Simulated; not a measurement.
The system is CoCl2O2.

```
Co Cl O
1.0
     3.58087   -3.92695    0.00000
     3.58087    3.92695    0.00000
    -0.42040    0.00000    3.45761
Co Cl O
1 2 2
Direct
  0.00000 0.00000 0.00000
  0.76552 0.76552 0.42794
  0.23448 0.23448 0.57206
  0.79184 0.20816 0.00000
  0.20816 0.79184 0.00000
```

The cell comes from a database or a generator and needn't be the stable form of this composition.

* Program: an electronic-structure code
* Task: relaxation of cell and atoms
* Functional: LDA
* Potentials or basis: built-in PAW
* Cutoff: 420 eV (not typed: the program's choice for these potentials)
* k mesh: 5 × 5 × 8
* Occupations: fermi-dirac, width 0.05 eV
* Spin: collinear spin, ferromagnetic start
* Starting moments: [2.0, 0.0, 0.0, 0.0, 0.0] μB

At the start: volume 19.45 Å³/atom.

Problem. Where does the relaxation end?

Solution. It ends after 19 steps and the volume is 12.61 Å³/atom (-35.2 %); space group Cmmm (No. 65, to 0.05 Å); moment 0.77 μB per cell.

Step by step:
| step | energy change (eV) | largest force (eV/Å) | volume (Å³) |
| --- | --- | --- | --- |
| 1 | 0.0000 | 1.4056 | 97.24 |
| 2 | -0.3052 | 0.3798 | 85.22 |
| 3 | -0.4205 | 0.8532 | 75.35 |
| 4 | -0.4539 | 0.6043 | 73.95 |
| 5 | -0.5233 | 0.1491 | 69.66 |
| 6 | -0.5485 | 0.1806 | 66.68 |
| 7 | -0.5581 | 0.0724 | 66.99 |
| 8 | -0.5706 | 0.1204 | 65.70 |
| 9 | -0.5809 | 0.2494 | 64.06 |
| 10 | -0.5847 | 0.1337 | 63.48 |
| 11 | -0.5845 | 0.0021 | 63.94 |
| 12 | -0.5845 | 0.0029 | 63.96 |
| 13 | -0.5627 | 0.0103 | 63.96 |
| 14 | -0.5680 | 0.0191 | 62.94 |
| 15 | -0.5672 | 0.0217 | 63.16 |
| 16 | -0.5674 | 0.0009 | 63.12 |
| 17 | -0.5643 | 0.0008 | 63.12 |
| 18 | -0.5647 | 0.0006 | 63.03 |
| 19 | -0.5643 | 0.0007 | 63.03 |

Final structure:
```
Co Cl O
1.0
     3.12075   -3.04925    0.17698
     3.12075    3.04925    0.17698
    -0.19549    0.00000    3.30079
Co Cl O
1 2 2
Cartesian
  0.0000 0.0000 0.0000
  4.5782 0.0000 1.9113
  1.4678 0.0000 1.7434
  3.1207 -1.3885 0.1770
  3.1207 1.3885 0.1770
```

Caveat: the volume moved by over 15 %; the plane-wave basis is chosen anew once the cell has moved, so the energies of steps on either side of that aren't comparable; the pressure holds a Pulay correction of +0.6 GPa for the finite cutoff; a cell with one magnetic atom can't hold antiferromagnetic order, which such compounds often take; the PAW data sets come from PBE, with cores solved anew for the run's functional, which leaves a small shift of forces and pressure.

The LDA cell relaxation behind this (5 atoms in its input) needed 3.3 min of wall time on 2 threads of Arm Neoverse V2, with a peak memory of 0.54 GiB. The command was `dft run input.yaml --threads 2 --pin off --max-ram 5632MiB --backend cpu --events-out ev --progress --plain --runs-dir out`. The host was shared with other jobs. The program was a development build.
